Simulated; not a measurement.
# C₂H₃AlO₂: single points with varied inputs, part 2 of 2

Gaussian basis; the settings change from run to run.

## 7. wB97M-V/ANO-RCC-VTZP

Set apart from the defaults: unrestricted orbitals, atoms shaken by 0.08 Å, density fitting with def2-universal-jkfit.

File in.yaml:

```yaml
crystal:
  periodic: [false, false, false]
  atoms:
    - {symbol: Al, position_ang: [-0.562500, 0.515376, 1.182370]}
    - {symbol: O, position_ang: [-0.950625, 0.302419, -0.509849]}
    - {symbol: C, position_ang: [0.346098, -0.307866, -0.757234]}
    - {symbol: C, position_ang: [0.845924, -1.048859, -1.818195]}
    - {symbol: O, position_ang: [0.931286, -0.466913, 0.511151]}
    - {symbol: H, position_ang: [-0.341498, 1.876088, 1.477378]}
    - {symbol: H, position_ang: [-1.566973, -0.474250, 2.237979]}
    - {symbol: H, position_ang: [1.369634, -0.296242, -2.363900]}
basis:
  gaussian: {orbitals: ANO-RCC-VTZP, fitting: {mean_field: def2-universal-jkfit}}
magnetization: {spin_polarized: true, initial_magnetization: 0}
hamiltonian: {xc: {name: wB97M-V}}
output: {forces: true}
```

Command:

```console
dft run in.yaml --threads 2 --pin off --events-out ev --progress --plain --max-ram 4352MiB
```

Output:

```text
Functional definition: wB97M-V
  name "wB97M-V"
  cite "Mardirossian & Head-Gordon, J. Chem. Phys. 144, 214110 (2016) doi:10.1063/1.4952647"
  cite "Becke, J. Chem. Phys. 107, 8554 (1997) doi:10.1063/1.475007"
  cite "Vydrov & Van Voorhis, J. Chem. Phys. 133, 244103 (2010) doi:10.1063/1.3521275"
  # Of w^i u^j: cxij and so on, Table III.
  parameter omega = 0.3/bohr
  parameter cx = 0.15
  parameter cx01 = 1.007
  parameter cx10 = 0.259
  parameter css00 = 0.443
  parameter css04 = -1.437
  parameter css10 = -4.535
  parameter css20 = -3.390
  parameter css43 = 4.278
  parameter cos00 = 1.000
  parameter cos10 = 1.358
  parameter cos20 = 2.924
  parameter cos21 = -8.812
  parameter cos60 = -1.390
  parameter cos61 = 9.142
  parameter b = 6.0
  parameter c = 0.01
  gx(w, u) = 1 - cx + cx01*u + cx10*w
  gss(w, u) = css00 + css04*u^4 + css10*w + css20*w^2 + css43*w^4*u^3
  gos(w, u) = cos00 + cos10*w + (cos20 + cos21*u)*w^2 + (cos60 + cos61*u)*w^6
  exchange = spin_sum(e_x_unif_sr(omega)*gx(b97_w, b97_u_x)) + cx*exact_x_sr(omega) + exact_x_lr(omega)
  correlation = spin_sum(e_c_pw_mod_same_spin*gss(b97_w, b97_u_same))
      + integral(e_c_pw_mod_opposite_spin*gos(b97_w_opposite, b97_u_opposite)) + vv10(b, c)
486 factors; integrals over basis functions are off by at most 9.9e-1 eV
486 factors; integrals over basis functions are off by at most 2.9e-4 eV
mean field evaluation 1: about -12820.0874 eV, gradient 4.0e1 eV
mean field evaluation 2: about -12814.0068 eV, gradient 5.9e1 eV
mean field evaluation 4: about -12825.8557 eV, gradient 1.8e0 eV
mean field evaluation 8: about -12825.8823 eV, gradient 1.2e-1 eV
mean field evaluation 16: about -12825.8830 eV, gradient 2.6e-4 eV
mean field -12825.88301764 eV, -471.3425072027 hartree, gradient 5.9e-6 eV, S^2 0.000000; 1 other end points of the search recorded, 0 dependent functions left out
the calculation of the forces begins
reference -12825.88309100 eV, -471.3425098986 hartree; 22, 22 occupied and 174, 174 virtual orbitals, 486 factors
Total energy: -12825.88309100 eV, -471.3425098986 hartree
Relativity: scalar
Atom 0 at    -0.562500     0.515376     1.182370 Å, force    -1.456047    -3.538088     2.441742 eV/Å
Atom 1 at    -0.950625     0.302419    -0.509849 Å, force     4.411614    -2.319362    -4.326350 eV/Å
Atom 2 at     0.346098    -0.307866    -0.757234 Å, force    -4.598160     0.831079     8.271142 eV/Å
Atom 3 at     0.845924    -1.048859    -1.818195 Å, force    -0.464272     0.115902    -0.034469 eV/Å
Atom 4 at     0.931286    -0.466913     0.511151 Å, force    -0.807317     0.652870    -4.822601 eV/Å
Atom 5 at    -0.341498     1.876088     1.477378 Å, force     0.689319     2.967347     0.752599 eV/Å
Atom 6 at    -1.566973    -0.474250     2.237979 Å, force     1.097423     0.899165    -1.039585 eV/Å
Atom 7 at     1.369634    -0.296242    -2.363900 Å, force     1.127441     0.391087    -1.242478 eV/Å
Dipole moment:     0.513536     0.060337    -0.812587 e Å
```

Wall time 41 s (2 threads of Arm Neoverse V2, shared host); peak memory 0.78 GiB.

Largest force 9.500 eV/Å, dipole 4.63 D, ⟨S²⟩ 0.000.

## 8. PBE0/ANO-RCC-VTZP

Options: D3(BJ) dispersion, the search for lower states set to full.

File in.yaml:

```yaml
crystal:
  periodic: [false, false, false]
  atoms:
    - {symbol: Al, position_ang: [-0.616261, 0.462848, 1.245825]}
    - {symbol: O, position_ang: [-0.864154, 0.183777, -0.646295]}
    - {symbol: C, position_ang: [0.277041, -0.379328, -0.634730]}
    - {symbol: C, position_ang: [0.788698, -1.015132, -1.800473]}
    - {symbol: O, position_ang: [0.896789, -0.451287, 0.474423]}
    - {symbol: H, position_ang: [-0.287800, 1.968724, 1.582315]}
    - {symbol: H, position_ang: [-1.515765, -0.495485, 2.116319]}
    - {symbol: H, position_ang: [1.413553, -0.331317, -2.393285]}
basis:
  gaussian: {orbitals: ANO-RCC-VTZP}
hamiltonian: {xc: {name: PBE0}, dispersion: d3bj}
scf: {lower_state_search: full}
```

The command is unchanged.

Output:

```text
Functional definition: PBE0
  name "PBE0"
  cite "Adamo & Barone, J. Chem. Phys. 110, 6158 (1999) doi:10.1063/1.478522"
  cite "Perdew, Burke & Ernzerhof, Phys. Rev. Lett. 77, 3865 (1996) doi:10.1103/PhysRevLett.77.3865"
  parent pbe
  parameter a = 0.25
  parameter kappa = 0.804
  parameter beta = 0.06672455060314922
  exchange = (1 - a)*pbe_x(kappa = kappa, mu = beta*pi^2/3) + a*exact_x
  correlation = pbe_c(beta = beta)
1426 factors; their error is unknown
mean field evaluation 1: about -12815.5222 eV, gradient 5.3e1 eV
mean field evaluation 2: about -12803.4448 eV, gradient 9.5e1 eV
mean field evaluation 4: about -12820.1725 eV, gradient 3.1e0 eV
mean field evaluation 8: about -12820.1986 eV, gradient 2.5e-1 eV
mean field evaluation 16: about -12815.5259 eV, gradient 5.3e1 eV
mean field -12820.19874671 eV, -471.1336140989 hartree, gradient 6.3e-5 eV, S^2 0.000000; 2 other end points of the search recorded, 0 dependent functions left out
reference -12820.19879291 eV, -471.1336157964 hartree; 22, 22 occupied and 174, 174 virtual orbitals, 1426 factors
Total energy: -12820.32200040 eV, -471.1381435885 hartree
Relativity: scalar
```

Wall time 7 s (2 threads of Arm Neoverse V2, shared host); peak memory 0.46 GiB.

## 9. CCSDT/STO-3G

Set apart from the defaults: multiplicity 3, restricted open-shell orbitals, correlated electrons set to outside_noble_gas, 2 DIIS vectors.

in.yaml: that of step 8 with these lines changed.

```diff
@@ -12,4 +12,5 @@
 basis:
-  gaussian: {orbitals: ANO-RCC-VTZP}
-hamiltonian: {xc: {name: PBE0}, dispersion: d3bj}
-scf: {lower_state_search: full}
+  gaussian: {orbitals: STO-3G}
+magnetization: {spin_polarized: false, initial_magnetization: 2}
+hamiltonian: {xc: {name: HF}}
+correlation: {method: ccsdt, electrons: outside_noble_gas, diis_vectors: 2}
```

Launched as before.

Output:

```text
Functional definition: HF
  name "HF"
  cite "Fock, Z. Phys. 61, 126 (1930) doi:10.1007/BF01340294"
  parent pbe
  exchange = exact_x
  correlation = 0
655 factors; integrals over basis functions are off by at most 4.9e-8 eV
mean field evaluation 1: about -12599.0175 eV, gradient 3.6e1 eV
mean field evaluation 2: about -12599.1577 eV, gradient 3.6e1 eV
mean field evaluation 4: about -12604.1987 eV, gradient 2.3e0 eV
mean field evaluation 8: about -12604.2456 eV, gradient 3.6e-2 eV
mean field evaluation 16: about -12604.0385 eV, gradient 2.3e0 eV
mean field evaluation 32: about -12598.6327 eV, gradient 5.5e-3 eV
mean field -12604.24213916 eV, -463.1973551521 hartree, gradient 1.3e-6 eV, S^2 2.000000; 0 other end points of the search recorded, 0 dependent functions left out
9 core orbitals not correlated: weight in the atoms' cores, before any rotation towards them, 0.999 or more for the frozen orbitals, at most 0.000 for the correlated occupied ones
reference -12604.24213916 eV, -463.1973551521 hartree; 14, 12 occupied and 9, 11 virtual orbitals, 655 factors
second order -5.85233681 eV of doubles, -0.05166479 eV of singles
cycle   1  -6.20646006 eV  change   -3.0e-1 eV  update   1.5e-1
cycle   2  -6.85667962 eV  change   -6.5e-1 eV  update   7.3e-2
cycle   3  -7.24575315 eV  change   -3.9e-1 eV  update   3.1e-2
cycle   4  -7.25262571 eV  change   -6.9e-3 eV  update   9.3e-3
cycle   5  -7.26540451 eV  change   -1.3e-2 eV  update   5.8e-3
cycle   6  -7.26472703 eV  change    6.8e-4 eV  update   3.0e-3
cycle   7  -7.26207015 eV  change    2.7e-3 eV  update   1.5e-3
cycle   8  -7.26025096 eV  change    1.8e-3 eV  update   8.8e-4
cycle   9  -7.25939101 eV  change    8.6e-4 eV  update   5.6e-4
cycle  10  -7.25892113 eV  change    4.7e-4 eV  update   3.0e-4
cycle  11  -7.25879365 eV  change    1.3e-4 eV  update   1.8e-4
cycle  12  -7.25866231 eV  change    1.3e-4 eV  update   1.1e-4
cycle  13  -7.25864834 eV  change    1.4e-5 eV  update   6.8e-5
cycle  14  -7.25862248 eV  change    2.6e-5 eV  update   4.6e-5
cycle  15  -7.25860453 eV  change    1.8e-5 eV  update   3.1e-5
cycle  16  -7.25860108 eV  change    3.4e-6 eV  update   2.2e-5
cycle  17  -7.25859003 eV  change    1.1e-5 eV  update   1.6e-5
cycle  18  -7.25858916 eV  change    8.7e-7 eV  update   1.1e-5
cycle  19  -7.25858779 eV  change    1.4e-6 eV  update   6.7e-6
cycle  20  -7.25858913 eV  change   -1.3e-6 eV  update   4.5e-6
cycle  21  -7.25858970 eV  change   -5.7e-7 eV  update   3.0e-6
cycle  22  -7.25859097 eV  change   -1.3e-6 eV  update   2.1e-6
cycle  23  -7.25859208 eV  change   -1.1e-6 eV  update   1.5e-6
Total energy: -12611.50073124 eV, -463.4641034908 hartree
```

Wall time 4.9 s (2 threads of Arm Neoverse V2, shared host).

T1 0.022.

## 10. The runs in one table

| level | charge | multiplicity | geometry | functions | energy (eV) | time |
| --- | --- | --- | --- | --- | --- | --- |
| r2SCANh/def2-mTZVP | 0 | 1 | relaxed | 117 | -12809.351 | 3.4 s |
| PBEsol/def2-mTZVPP | 0 | 1 | relaxed | 123 | -12767.344 | 2.6 s |
| revPBE0/def2-TZVPP | 0 | 1 | relaxed | 208 | -12809.818 | 2.5 s |
| B2GP-PLYP/STO-3G | 0 | 1 | scaled | 32 | -12632.680 | 0.7 s |
| r2SCANh/aug-cc-pVTZ | 0 | 3 | relaxed | 303 | -12824.219 | 20 s |
| wB97M-V/ANO-RCC-VTZP | 0 | 1 | shaken | 196 | -12825.883 | 41 s |
| PBE0/ANO-RCC-VTZP | 0 | 1 | relaxed | 196 | -12820.322 | 7 s |
| CCSDT/STO-3G | 0 | 3 | relaxed | 32 | -12611.501 | 4.9 s |

## 11. Results

The summary covers parts 1 to 2.

| quantity | value |
| --- | --- |
| runs | 8 |
| quickest | B2GP-PLYP/STO-3G, 0.7 s |
| slowest | wB97M-V/ANO-RCC-VTZP, 41 s |
| spread of total energies, same state and geometry | 53.0 eV |
| dipole, same state and geometry | 1.80 to 2.12 D |

wB97M-V/ANO-RCC-VTZP took 59 times as long as B2GP-PLYP/STO-3G. The jobs differ in tasks and options as well as level. Some of these runs are scalar-relativistic and others not, which shifts the totals of all-electron atoms past neon by eV; core potentials, where a basis has them, take the core out of the total altogether. At the PBE0-D4/def2-TZVP geometry and in the same state, runs without warnings or point charges leave forces up to 1.11 eV/Å (PBEsol/def2-mTZVPP), against 9.5 eV/Å where the atoms were moved.
